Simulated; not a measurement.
# Hg²⁺ in [Xe] 4f14 5d10: an all-electron calculation

What are the levels of the mercury ion Hg2+, how large are its shells, and how does its energy divide?

Program: a radial shooting solver on a logarithmic mesh, Libxc functionals. Level of theory: scalar-relativistic Kohn-Sham, BLYP, spin-unpolarised, spherical densities, finite nucleus. These are calculated values, not measurements, unless marked.

### 1 The atom as given

```
element            : mercury (Z = 80)
charge             : +2
electrons          : 78
configuration      : [Xe] 4f14 5d10
nuclear rms radius : 5.4648 fm
```

Outer shells as boxes (Hund's rule):

Hg²⁺
```
[Xe] core
4f [↑↓][↑↓][↑↓][↑↓][↑↓][↑↓][↑↓]
5d [↑↓][↑↓][↑↓][↑↓][↑↓]
```

### 2 The calculation

The run's settings:

```text
Z 80
configuration [Xe] 4f14 5d10 6s0 6p0
relativity scalar-relativistic
functional b88,lyp
spin unpolarised
nucleus finite rms 5.4648 fm
c 137.035999084
```

The run is started by

```console
$ python run_ks.py task.json out
```

This one command runs every case of the session in turn.

**Question.** What will this run give?

The runs gave:

```
                        quantity                value
                    total energy  -19617.9077 hartree
exchange-correlation share of it               1.89 %
                            −T/E               1.1219
          highest occupied level       5d, -28.666 eV
    most extended occupied level  5d, <r> = 1.45 bohr
 radius at density 0.001 e/bohr³            3.47 bohr
    maxima of the radial density                    4
         ionisation energy, NIST      34.49 (exp.) eV
```

5 principal shells are occupied and 4 maxima appear in the radial density; where shells overlap, one shows as a shoulder or not at all. Relativity lifts −T/E to 1.122. Minus the highest eigenvalue, 28.666 eV, is 83 % of the tabulated ionisation energy (34.49 eV); the potential of a semilocal functional falls off too fast, so its top eigenvalue is too shallow. 

**Sources of the measured values.**

NIST reports: ionisation energy of Hg²⁺ 34.49 ± 0.05 eV.

Time and hardware: the run behind this took 0.14 s of wall time on one thread of Arm Neoverse V2. The host was shared, so the time is rough.
